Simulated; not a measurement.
# Hg2H2Pd: a trial structure relaxed, part 4 of 4

Aim: relax a trial structure of Hg2H2Pd and see where it ends.

DFT PBE, scalar-relativistic, plane waves, PAW. The steps go on from the part before.

### 5 Final relaxation

The end of the coarse run is made exact in the group found at a tolerance of 0.06 Å and reduced to its primitive cell.

File input.yaml:

```yaml
crystal:
  lattice:
    - [-1.565035232, 1.565035232, 6.9316473244]
    - [1.565035232, -1.565035232, 6.9316473244]
    - [1.565035232, 1.565035232, -6.9316473244]
  atoms:
    - { symbol: Hg, position: [0.8635852039, 0.8635852039, 0.0] }
    - { symbol: Hg, position: [0.1364147961, 0.1364147961, 0.0] }
    - { symbol: H, position: [0.75, 0.25, 0.5] }
    - { symbol: H, position: [0.25, 0.75, 0.5] }
    - { symbol: Pd, position: [0.5, 0.5, 0.0] }
basis:
  ecutwfc: 420
kpoints:
  mp_grid: { grid: [16, 16, 16] }
hamiltonian:
  xc: pbe
scf:
  occupations: { method: gaussian, width: 0.1 }
output:
  forces: true
  stress: true
  eigenvalues: true
  write_density: true
  write_potential: true
  elf: true
  volumetric_format: npy
relax:
  adjacent_minimum: "off"
  f_tol: 0.01
  max_steps: 80
  cell: { stress_tol: 0.05 }
```

Started as:

```bash
$ dft run input.yaml --threads 1 --pin off --max-ram 2560MiB --backend cpu --events-out ev --progress --plain --runs-dir out
```

The program printed:

```text
Warning: RAYON_NUM_THREADS=1 ignored (pool sized by the plan → 1); use --threads N
basis.fft_grid_basis auto: the FFT boxes are laid along the combinations [[1, -1, 0], [0, 1, 0], [1, 0, 1]] of the cell's own vectors, 4.427, 7.276 and 3.130 Å long. The dense box has 30×50×24 points. Along the cell's own vectors, as sized, it would have 50×50×50, 3.47 times as many. Of the 16 symmetry operations that the crystal satisfies within crystal.symmetry.tolerance (time reversal apart; of a slab, those that keep its plane) the dense box along the cell's own vectors carries 16, and the one as laid loses 14 of those. basis.fft_grid_basis: typed keeps the cell's own vectors: state it where this run's energies or levels are differenced outside the engine with another run's, or held beside a run that keeps those vectors. Those combinations have planes normal to reciprocal vector 3, as the cell's own vectors have. Each planar average written beside output.write_density, output.write_potential has a row for each plane of the box: 24. The volumetric files lie along those combinations, not along the cell's own vectors: a cube or XSF file states them, and fields.json those of NumPy files.
[... 10 set-up lines as earlier in the session ...]
Crystal: 5 atoms, lattice volume = 67.912 Å³
Basis set: ecut = 420 eV, 1315 PW (Γ), FFT grids on a1−a2, a2, a1+a3, exchange–correlation on 60×100×48 points (8 copies of the dense FFT grid, shifted against one another)
Bands: 36, of which v1, the nominal top of the filled ones, is band 30 counted from 1 (29 counted from 0)
[... 1 set-up line as earlier in the session ...]
Space group: I4/mmm (ITA 139), of the structure as read, at distance tolerance 4.1e-5 Å
k-points: 349 of 4096
[... 10 set-up lines as earlier in the session ...]
SCF iter   1: F=—  HF=-34629.429731 eV  |F-HF|=—  |Δ(HF+E_count)|=         —  Δρ=3.10e-3  dr2=7.13e-3  ethr=1.77e-3  ⟨swp⟩=5.7  Hψ=46051  notcnv=0  defer=73
preconditioner: auto → Kerker (q_TF=auto, 2.673 Å⁻¹)  [metal: Δε(μ)=0.014 eV  Ē_g=10.247 eV  σ=0.100 eV  W_gap=0.08  n_scr=20 (ndim 8)  ℏωp=27.0 eV  f_vac=0.004  D(μ)=1.26/eV (n_scr^D=4)]
SCF iter   2: F=—  HF=-34629.431077 eV  |F-HF|=—  |Δ(HF+E_count)|=   1.35e-3  Δρ=1.86e-3  dr2=3.15e-3  ethr=1.19e-5  ⟨swp⟩=2.0  Hψ=18569  notcnv=0  defer=73
SCF iter   3: F=—  HF=-34629.430863 eV  |F-HF|=—  |Δ(HF+E_count)|=   2.14e-4  Δρ=3.07e-4  dr2=2.29e-4  ethr=5.26e-6  ⟨swp⟩=2.3  Hψ=17513  notcnv=0  defer=73
SCF iter   4: F=—  HF=-34629.430847 eV  |F-HF|=—  |Δ(HF+E_count)|=   1.58e-5  Δρ=1.09e-4  dr2=2.27e-5  ethr=3.82e-7  ⟨swp⟩=1.3  Hψ=12165  notcnv=0  defer=73
SCF iter   5: F=—  HF=-34629.430849 eV  |F-HF|=—  |Δ(HF+E_count)|=   2.06e-6  Δρ=5.31e-5  dr2=5.07e-6  ethr=3.79e-8  ⟨swp⟩=2.1  Hψ=17232  notcnv=0  defer=73
SCF iter   6: F=—  HF=-34629.430849 eV  |F-HF|=—  |Δ(HF+E_count)|=   3.68e-7  Δρ=1.87e-5  dr2=3.02e-7  ethr=8.46e-9  ⟨swp⟩=1.9  Hψ=12932  notcnv=0  defer=73
SCF iter   7: F=-34629.430849 eV  HF=-34629.430849 eV  |F-HF|=2.04e-9  |Δ(HF+E_count)|=   2.12e-8  Δρ=5.24e-6  dr2=2.49e-8  ethr=1.67e-10  ⟨swp⟩=11.2  Hψ=77311  notcnv=0
SCF 1 converged in 7 iterations: F = -34629.430849 eV  dr2 = 2.49e-8
relax step   1: F+E_penalty+E_count = -34629.43084893 eV  Δ(F+E_penalty+E_count) = +0.000e0 eV  max|allowed force component| = 1.870e-2 eV/Å  Δτ_max = 0.0000 Å  P = +0.037 GPa  Ω = 67.912 Å³  (7 SCF iters, dr2 threshold 1.00e-7 eV, accepted)
Crystal: 5 atoms, lattice volume = 68.162 Å³
Basis set: ecut = 420 eV, 1339 PW (Γ), FFT grids on a1−a2, a2, a1+a3, exchange–correlation on 60×100×48 points (8 copies of the dense FFT grid, shifted against one another)
[... 2 set-up lines as earlier in the session ...]
iter 1 solved again at ethr=2.17e-6 eV; its pass at ethr=3.10e-3 eV (dr2=1.30e-3 eV) is discarded
SCF iter   1: F=—  HF=-34629.435467 eV  |F-HF|=—  |Δ(HF+E_count)|=         —  Δρ=1.12e-3  dr2=1.07e-3  ethr=2.17e-6  ⟨swp⟩=2.0  Hψ=62161  notcnv=0
preconditioner: auto → Kerker (q_TF=auto, 2.671 Å⁻¹)  [metal: Δε(μ)=0.009 eV  Ē_g=10.203 eV  σ=0.100 eV  W_gap=0.05  n_scr=20 (ndim 8)  ℏωp=27.0 eV  f_vac=0.005  D(μ)=1.19/eV (n_scr^D=2)]
SCF iter   2: F=—  HF=-34629.435376 eV  |F-HF|=—  |Δ(HF+E_count)|=   9.16e-5  Δρ=6.66e-4  dr2=5.47e-4  ethr=1.78e-6  ⟨swp⟩=1.0  Hψ=12564  notcnv=0
SCF iter   3: F=—  HF=-34629.435297 eV  |F-HF|=—  |Δ(HF+E_count)|=   7.89e-5  Δρ=1.22e-4  dr2=2.99e-5  ethr=9.12e-7  ⟨swp⟩=1.6  Hψ=14496  notcnv=0
SCF iter   4: F=—  HF=-34629.435295 eV  |F-HF|=—  |Δ(HF+E_count)|=   1.76e-6  Δρ=5.16e-5  dr2=5.07e-6  ethr=4.99e-8  ⟨swp⟩=2.0  Hψ=17006  notcnv=0
iter 5 did not close the SCF: its close was put off for the readings that it lacked (scf_convergence_deferred on its scf_iter line)
SCF iter   5: F=-34629.435295 eV  HF=-34629.435295 eV  |F-HF|=4.66e-8  |Δ(HF+E_count)|=   4.22e-7  Δρ=1.79e-5  dr2=2.90e-7  ethr=8.45e-9  ⟨swp⟩=1.5  Hψ=12831  notcnv=0
SCF iter   6: F=-34629.435295 eV  HF=-34629.435295 eV  |F-HF|=5.47e-9  |Δ(HF+E_count)|=   3.24e-8  Δρ=5.02e-6  dr2=1.73e-8  ethr=4.83e-10  ⟨swp⟩=5.3  Hψ=75135  notcnv=0
SCF 2 converged in 6 iterations: F = -34629.435295 eV  dr2 = 1.73e-8
relax step   2: F+E_penalty+E_count = -34629.43529473 eV  Δ(F+E_penalty+E_count) = -4.446e-3 eV  max|allowed force component| = 2.414e-2 eV/Å  Δτ_max = 0.0068 Å  P = -0.122 GPa  Ω = 68.162 Å³  energy of the carried Pulay correction = -1.552e-4 eV  (6 SCF iters, dr2 threshold 5.00e-7 eV, accepted)
Crystal: 5 atoms, lattice volume = 67.835 Å³
Basis set: ecut = 420 eV, 1347 PW (Γ), FFT grids on a1−a2, a2, a1+a3, exchange–correlation on 60×100×48 points (8 copies of the dense FFT grid, shifted against one another)
iter 1 solved again at ethr=8.97e-7 eV; its pass at ethr=3.10e-3 eV (dr2=5.38e-4 eV) is discarded
SCF iter   1: F=—  HF=-34629.434821 eV  |F-HF|=—  |Δ(HF+E_count)|=         —  Δρ=1.21e-3  dr2=4.79e-4  ethr=8.97e-7  ⟨swp⟩=2.0  Hψ=65809  notcnv=0
preconditioner: auto → Kerker (q_TF=auto, 2.673 Å⁻¹)  [metal: Δε(μ)=0.011 eV  Ē_g=10.230 eV  σ=0.100 eV  W_gap=0.06  n_scr=20 (ndim 8)  ℏωp=27.1 eV  f_vac=0.004  D(μ)=1.14/eV (n_scr^D=2)]
SCF iter   2: F=—  HF=-34629.434784 eV  |F-HF|=—  |Δ(HF+E_count)|=   3.67e-5  Δρ=7.34e-4  dr2=2.01e-4  ethr=7.98e-7  ⟨swp⟩=1.0  Hψ=12564  notcnv=0
SCF iter   3: F=—  HF=-34629.434758 eV  |F-HF|=—  |Δ(HF+E_count)|=   2.59e-5  Δρ=9.62e-5  dr2=5.06e-6  ethr=3.34e-7  ⟨swp⟩=1.6  Hψ=13659  notcnv=0
SCF iter   4: F=—  HF=-34629.434759 eV  |F-HF|=—  |Δ(HF+E_count)|=   1.13e-6  Δρ=2.22e-5  dr2=6.01e-7  ethr=8.44e-9  ⟨swp⟩=2.0  Hψ=18030  notcnv=0
iter 5 did not close the SCF: its close was put off for the readings that it lacked (scf_convergence_deferred on its scf_iter line)
SCF iter   5: F=-34629.434760 eV  HF=-34629.434760 eV  |F-HF|=1.85e-8  |Δ(HF+E_count)|=   1.47e-7  Δρ=7.59e-6  dr2=6.92e-8  ethr=1.00e-9  ⟨swp⟩=2.0  Hψ=18091  notcnv=0
SCF iter   6: F=-34629.434760 eV  HF=-34629.434760 eV  |F-HF|=7.34e-9  |Δ(HF+E_count)|=   1.36e-8  Δρ=2.22e-6  dr2=9.92e-9  ethr=1.15e-10  ⟨swp⟩=5.0  Hψ=68308  notcnv=0
SCF 3 converged in 6 iterations: F = -34629.434760 eV  dr2 = 9.92e-9
relax step   3: F+E_penalty+E_count = -34629.43475960 eV  Δ(F+E_penalty+E_count) = +5.351e-4 eV  max|allowed force component| = 7.678e-2 eV/Å  Δτ_max = 0.0121 Å  P = +0.375 GPa  Ω = 67.835 Å³  energy of the carried Pulay correction = +4.756e-5 eV  (6 SCF iters, dr2 threshold 3.06e-7 eV, rejected (line search))
Crystal: 5 atoms, lattice volume = 68.107 Å³
Basis set: ecut = 420 eV, 1331 PW (Γ), FFT grids on a1−a2, a2, a1+a3, exchange–correlation on 60×100×48 points (8 copies of the dense FFT grid, shifted against one another)
iter 1 solved again at ethr=6.92e-7 eV; its pass at ethr=3.10e-3 eV (dr2=4.15e-4 eV) is discarded
SCF iter   1: F=—  HF=-34629.435828 eV  |F-HF|=—  |Δ(HF+E_count)|=         —  Δρ=8.32e-4  dr2=2.12e-4  ethr=6.92e-7  ⟨swp⟩=2.8  Hψ=56257  notcnv=0
preconditioner: auto → Kerker (q_TF=auto, 2.671 Å⁻¹)  [metal: Δε(μ)=0.034 eV  Ē_g=10.210 eV  σ=0.100 eV  W_gap=0.19  n_scr=20 (ndim 8)  ℏωp=27.0 eV  f_vac=0.005  D(μ)=1.16/eV (n_scr^D=2)]
SCF iter   2: F=—  HF=-34629.435810 eV  |F-HF|=—  |Δ(HF+E_count)|=   1.81e-5  Δρ=4.93e-4  dr2=8.55e-5  ethr=3.54e-7  ⟨swp⟩=1.0  Hψ=12564  notcnv=0
SCF iter   3: F=—  HF=-34629.435800 eV  |F-HF|=—  |Δ(HF+E_count)|=   1.04e-5  Δρ=7.33e-5  dr2=4.42e-6  ethr=1.42e-7  ⟨swp⟩=1.4  Hψ=12989  notcnv=0
SCF iter   4: F=—  HF=-34629.435798 eV  |F-HF|=—  |Δ(HF+E_count)|=   1.72e-6  Δρ=2.80e-5  dr2=1.15e-6  ethr=7.37e-9  ⟨swp⟩=2.4  Hψ=19597  notcnv=0
SCF iter   5: F=—  HF=-34629.435798 eV  |F-HF|=—  |Δ(HF+E_count)|=   9.44e-8  Δρ=8.02e-6  dr2=1.32e-7  ethr=1.91e-9  ⟨swp⟩=2.2  Hψ=16295  notcnv=0
SCF iter   6: F=—  HF=-34629.435798 eV  |F-HF|=—  |Δ(HF+E_count)|=   1.34e-8  Δρ=3.50e-6  dr2=2.07e-8  ethr=2.21e-10  ⟨swp⟩=2.1  Hψ=18204  notcnv=0
SCF iter   7: F=—  HF=-34629.435798 eV  |F-HF|=—  |Δ(HF+E_count)|=  5.09e-11  Δρ=1.00e-6  dr2=1.17e-9  ethr=3.45e-11  ⟨swp⟩=2.0  Hψ=15584  notcnv=0
SCF iter   8: F=—  HF=-34629.435798 eV  |F-HF|=—  |Δ(HF+E_count)|=  5.82e-11  Δρ=3.85e-7  dr2=2.41e-10  ethr=1.95e-12  ⟨swp⟩=2.6  Hψ=20147  notcnv=0
SCF iter   9: F=-34629.435798 eV  HF=-34629.435798 eV  |F-HF|=7.28e-12  |Δ(HF+E_count)|=  1.46e-11  Δρ=8.72e-8  dr2=6.05e-12  ethr=1.00e-12  ⟨swp⟩=5.3  Hψ=51874  notcnv=0
SCF 4 converged in 9 iterations: F = -34629.435798 eV  dr2 = 6.05e-12
relax step   4: F+E_penalty+E_count = -34629.43579831 eV  Δ(F+E_penalty+E_count) = -5.036e-4 eV  max|allowed force component| = 7.736e-4 eV/Å  Δτ_max = 0.0026 Å  P = -0.008 GPa  Ω = 68.107 Å³  energy of the carried Pulay correction = -1.212e-4 eV  (9 SCF iters, accepted)
Basis set: ecut = 420 eV, 1331 PW (Γ), FFT grids on a1−a2, a2, a1+a3, exchange–correlation on 60×96×48 points (8 copies of the dense FFT grid, shifted against one another)
Initial wavefunctions: pseudopotential atomic-orbital guess (no wavefunctions were taken with the density)
iter 1 solved again at ethr=1.98e-8 eV; its pass at ethr=3.10e-3 eV (dr2=1.19e-5 eV) is discarded
SCF iter   1: F=—  HF=-34629.435704 eV  |F-HF|=—  |Δ(HF+E_count)|=         —  Δρ=2.27e-4  dr2=9.91e-7  ethr=1.98e-8  ⟨swp⟩=3.2  Hψ=76983  notcnv=0
preconditioner: auto → Kerker (q_TF=auto, 2.671 Å⁻¹)  [metal: Δε(μ)=0.032 eV  Ē_g=10.209 eV  σ=0.100 eV  W_gap=0.18  n_scr=20 (ndim 8)  ℏωp=27.0 eV  f_vac=0.005  D(μ)=1.16/eV (n_scr^D=2)]
SCF iter   2: F=—  HF=-34629.435879 eV  |F-HF|=—  |Δ(HF+E_count)|=   1.75e-4  Δρ=1.16e-4  dr2=2.59e-7  ethr=1.65e-9  ⟨swp⟩=1.2  Hψ=12637  notcnv=0
SCF iter   3: F=—  HF=-34629.435937 eV  |F-HF|=—  |Δ(HF+E_count)|=   5.78e-5  Δρ=1.67e-6  dr2=6.00e-10  ethr=4.32e-10  ⟨swp⟩=2.0  Hψ=18570  notcnv=0
SCF iter   4: F=—  HF=-34629.435937 eV  |F-HF|=—  |Δ(HF+E_count)|=  8.22e-10  Δρ=4.83e-7  dr2=1.47e-10  ethr=1.00e-12  ⟨swp⟩=2.0  Hψ=23047  notcnv=0
iter 5 did not close the SCF: its close was put off for the readings that it lacked (scf_convergence_deferred on its scf_iter line)
SCF iter   5: F=-34629.435937 eV  HF=-34629.435937 eV  |F-HF|=1.46e-11  |Δ(HF+E_count)|=  5.82e-11  Δρ=8.97e-8  dr2=2.05e-11  ethr=1.00e-12  ⟨swp⟩=1.0  Hψ=12564  notcnv=0
iter 6 did not close the SCF: its close was put off for the readings that it lacked (scf_convergence_deferred on its scf_iter line)
SCF iter   6: F=-34629.435937 eV  HF=-34629.435937 eV  |F-HF|=1.46e-11  |Δ(HF+E_count)|=  7.28e-12  Δρ=3.54e-8  dr2=3.33e-12  ethr=1.00e-12  ⟨swp⟩=1.0  Hψ=12564  notcnv=0
iter 7 did not close the SCF: its close was put off for the readings that it lacked (scf_convergence_deferred on its scf_iter line)
SCF iter   7: F=-34629.435937 eV  HF=-34629.435937 eV  |F-HF|=7.28e-12  |Δ(HF+E_count)|=  7.28e-12  Δρ=1.03e-8  dr2=1.47e-13  ethr=1.00e-12  ⟨swp⟩=1.0  Hψ=12564  notcnv=0
iter 8 did not close the SCF: its close was put off for the readings that it lacked (scf_convergence_deferred on its scf_iter line)
SCF iter   8: F=-34629.435937 eV  HF=-34629.435937 eV  |F-HF|=2.18e-11  |Δ(HF+E_count)|=  1.46e-11  Δρ=3.04e-9  dr2=6.99e-15  ethr=1.00e-12  ⟨swp⟩=1.0  Hψ=12564  notcnv=0
SCF iter   9: F=-34629.435937 eV  HF=-34629.435937 eV  |F-HF|=7.28e-12  |Δ(HF+E_count)|=  1.46e-11  Δρ=1.03e-9  dr2=8.63e-16  ethr=1.00e-12  ⟨swp⟩=2.0  Hψ=32731  notcnv=0
SCF 5 converged in 9 iterations: F = -34629.435937 eV  dr2 = 8.63e-16
relax step   5: F+E_penalty+E_count = -34629.43593725 eV  Δ(F+E_penalty+E_count) = -1.389e-4 eV  max|allowed force component| = 7.471e-4 eV/Å  Δτ_max = 0.0000 Å  P = -0.008 GPa  Ω = 68.107 Å³  stress off target by 4.00e-2 GPa  SCF on the basis re-selected at this cell (its energy is not comparable with the rows above)  (9 SCF iters)
basis re-selected at this cell: Δ(F+E_penalty+E_count) = -1.389e-4 eV, ΔP = +0.000 GPa vs the last step (what re-selecting the basis moved, of the pressure what is left beyond the Pulay correction that the steps carried, after the strain that the cell walked since its last selection, with what the two solves' SCF thresholds leave and, on support functions, any second-order correction that the steps lacked; it is no measure of the basis error at this ecutwfc). The dense FFT grid was sized anew with the basis: this SCF ran on 30×48×24 points, the steps before it on 30×50×24, so part of this shift can come from that change (see relax.cell in the input reference). This SCF's stress stands 4.00e-2 GPa from its target on what of the cell is left free (relax.cell.stress_tol is 5.00e-2 GPa) and its largest allowed force component is 7.47e-4 eV/Å (relax.f_tol is 1.00e-2 eV/Å): within both
SCF converged after 9 iterations
Free energy (F): -34629.435937 eV
Harris-Foulkes:  -34629.435937 eV  (|F-HF|=7.28e-12)
Internal energy: -34629.430115 eV  (E = F + TS)
E sigma→0 (E₀):  -34629.433026 eV
Entropy (-TS):   -0.005822 eV (-1.164 meV/atom)
Fermi energy:    14.809033 eV
--- Per-component energies (eV) ---
  E_band       = -983.805840
  E_kinetic    = 1745.593811
  E_local      = -7536.523495  (includes V_loc(G=0)·N_el)
  E_nonlocal   = 365.773852
  E_hartree    = 3205.868873
  E_xc         = -626.290217
  E_vxc        = -758.081541  (∫ρ·V_xc dr)
  E_paw        = -23639.888693  (= ΣΔE_a)
  E_vpaw       = -1212.306305  (= ΣTr[D̂ρ^β])
  E_aug_tail   = 0.000091  (compensation charges beyond the density's cutoff)
  E_ewald      = -8143.964338
  E_smearing   = -0.005822  (= −TS)
  E_closure    = 0.000000  (closes the sum)
  Σ components = -34629.435937   (vs F -34629.435937, Δ=0.00e0)
--- Forces (eV/Å), atoms counted from 1 ---
  atom   1  Hg    -0.00000000     0.00000000    -0.00074709
  atom   2  Hg    -0.00000000     0.00000000     0.00074709
  atom   3  H      0.00000000    -0.00000000     0.00000000
  atom   4  H      0.00000000     0.00000000     0.00000000
  atom   5  Pd    -0.00000000    -0.00000000     0.00000000
  max |Σ_I F_I| component: 1.04e-17 eV/Å
--- Stress (GPa, compression-positive) ---
        0.008387      -0.000000       0.000000
       -0.000000       0.008387      -0.000000
        0.000000       0.000000      -0.040045
  P = ⅓ Tr σ = -0.0078 GPa (-0.078 kbar)
--- Band table (eV; the first three rows and the last of 349) ---
  k-point 0: bands = ["-100.1120", "-100.1120", "-68.9455", "-48.5565", "-48.5565", "-48.5562", "-48.5562", "-48.5512", "-48.5481", "-34.7326", "-34.6742", "-34.6742", "4.8421", "6.7688", "6.9511", "7.0202", "7.2738", "8.0773", "8.0773", "8.2912", "8.2912", "8.4962", "8.5660", "9.3483", "9.9557", "11.8992", "12.8146", "13.1335", "13.1335", "13.5878", "16.4506", "20.1517", "22.5933", "23.6191", "23.6191", "23.7076"]
  k-point 1: bands = ["-100.1120", "-100.1119", "-68.9453", "-48.5573", "-48.5573", "-48.5571", "-48.5570", "-48.5510", "-48.5479", "-34.7323", "-34.6758", "-34.6758", "4.9590", "6.8146", "7.0071", "7.1037", "7.3143", "8.0293", "8.0770", "8.1018", "8.2643", "8.4603", "8.5135", "9.6748", "9.9578", "11.9605", "12.8237", "13.1103", "13.1794", "13.5462", "16.2850", "20.2490", "22.2199", "22.8875", "23.3144", "23.5619"]
  k-point 2: bands = ["-100.1118", "-100.1118", "-68.9447", "-48.5597", "-48.5597", "-48.5595", "-48.5594", "-48.5505", "-48.5476", "-34.7314", "-34.6805", "-34.6803", "5.2923", "6.9475", "7.1720", "7.3334", "7.4274", "7.8320", "7.8985", "8.0676", "8.1919", "8.3577", "8.3667", "9.9899", "10.3421", "12.1364", "12.8487", "13.0344", "13.3284", "13.4578", "15.8684", "20.2036", "21.3411", "22.1791", "22.3365", "23.4195"]
  k-point 348: bands = ["-100.1120", "-100.1120", "-68.9455", "-48.5566", "-48.5566", "-48.5561", "-48.5561", "-48.5501", "-48.5491", "-34.7327", "-34.6742", "-34.6742", "5.1650", "6.6822", "6.7001", "7.0513", "7.5050", "7.6249", "8.0937", "8.0937", "8.2683", "8.2683", "8.5230", "8.5387", "11.8641", "12.3539", "13.1704", "13.1704", "13.3599", "13.5887", "16.3797", "16.4798", "22.1314", "22.1314", "26.6306", "26.6306"]
--- Relaxed structure (4 steps of the walk, 3 accepted, 1 SCFs on fresh bases) ---
  F+E_penalty+E_count = -34629.43593725 eV   max|allowed force component| = 7.471e-4 eV/Å   (the final SCF, on the basis selected at the relaxed cell)
  cell:  # Å, volume = 68.1072 Å³
    - [-1.5817328041274286, 1.5817328041274286, 6.805602648259572]
    - [1.5817328041274286, -1.5817328041274286, 6.805602648259572]
    - [1.5817328041274286, 1.5817328041274286, -6.805602648259572]
  atoms:
    - { symbol: Hg, position: [0.8638896527705924, 0.8638896527705924, 1.0465527512729087e-34] }
    - { symbol: Hg, position: [0.1361103472294073, 0.1361103472294073, 3.818367151757116e-35] }
    - { symbol: H, position: [0.75, 0.24999999999999992, 0.49999999999999994] }
    - { symbol: H, position: [0.24999999999999992, 0.75, 0.49999999999999994] }
    - { symbol: Pd, position: [0.4999999999999999, 0.4999999999999999, -7.207022977780553e-35] }
```

Run time: 2.4 min. Hardware: 1 thread of Intel Xeon 6975P-C (Granite Rapids), shared host; peak memory 0.91 GiB.

Relaxation path:

| step | E - E(step 1) (eV/cell) | largest force component (eV/Å) | pressure (GPa) | volume (Å³) |
| --- | --- | --- | --- | --- |
| 1 | 0.0000 | 0.0187 | 0.04 | 67.91 |
| 2 | -0.0044 | 0.0241 | -0.12 | 68.16 |
| 3 | -0.0039 | 0.0768 | 0.38 | 67.84 |
| 4 | -0.0049 | 0.0008 | -0.01 | 68.11 |
| 5 | -0.0051 | 0.0007 | -0.01 | 68.11 |

Step 1 is the start. Step 5 repeats the geometry before it on a plane-wave basis chosen anew for that cell, so its energy need not be comparable with the rows above. Step 3 was tried and not accepted.

Lengths and angles in the start's conventional setting:

|  | before | after | change |
| --- | --- | --- | --- |
| a (Å) | 3.130 | 3.163 | +1.1 % |
| b (Å) | 3.130 | 3.163 | +1.1 % |
| c (Å) | 13.863 | 13.611 | -1.8 % |
| volume (Å³/atom) | 13.58 | 13.62 | +0.3 % |
| shortest distance (Å) | 2.213 | 2.215 | +0.1 % |
| space group (0.01 Å) | I4/mmm | I4/mmm | same |

Forces and stress were held to the start's 16 operations: a distortion of lower symmetry was not tested.

Axes a, b and c in the maps are those of this run's conventional cell (a, b, c = 3.163, 3.163, 13.611 Å).

Density in a lattice plane of the grid's cell (edges 3.16 and 13.61 Å, at 0.000 of the third edge), which holds Hg and H and Pd.

Ten even steps from ' ' (0.04 e/Å³) to '@' (15.15 e/Å³):
```
            
++::      ::
@@==      ==
..          
            
            
            
            
::..      ..
@@==      ==
::..      ..
            
            
            
            
..          
@@==      ==
++::      ::
            
            
```
Columns run along the first of these edges and rows up along the second, over one cell in 6 and 20 even steps from the bottom left corner. Atoms in the plane (fractional): Hg at (0.00, 0.86), Hg at (0.00, 0.14), H at (0.50, 0.75), H at (0.50, 0.25), Pd at (0.00, 0.50).

ELF in the same plane.

Ten even steps from ' ' (0.02) to '@' (1.00):
```
::::......::
++==::..::==
**++::..::++
==::::**::::
  ..%%@@%%..
    --**--  
    ......  
............
++--......--
..++::..::++
++--......--
............
    ......  
    --**--  
  ..%%@@%%..
==::::**::::
**++::..::++
++==::..::==
::::......::
............
```
Columns run along the first of these edges and rows up along the second, over one cell in 6 and 20 even steps from the bottom left corner. Atoms in the plane (fractional): Hg at (0.00, 0.86), Hg at (0.00, 0.14), H at (0.50, 0.75), H at (0.50, 0.25), Pd at (0.00, 0.50).

Both are smooth fields of the valence electrons: close to the nuclei they are not physical.

The highest ELF values outside the cores: 1.00 at H.

### 6 Summary of results

What follows sums up all 4 parts. Changes of volume or cell count from the first structure of part 1.

| quantity | value |
| --- | --- |
| symmetry at the end (tolerance 0.05 Å) | space group I4/mmm (No. 139) |
| conventional cell | a = 3.163 Å, b = 3.163 Å, c = 13.611 Å, α = 90.00°, β = 90.00°, γ = 90.00° |
| volume | 13.62 Å³/atom |
| energy over the elements (uncorrected; H, N, O, F and Cl as molecules) | +0.41 eV/atom |
| gap on the mesh | none (metal) |

What this shows: The space group I4/mmm (No. 139) is kept, and the volume per atom shrinks by 14.3 % from the first guess. The formation energy is positive, so the separate elements lie lower. No finished test with a distortion of lower symmetry is shown, so the end may be a saddle point. The runs treat Hg without spin-orbit coupling. Other magnetic orders were not searched.
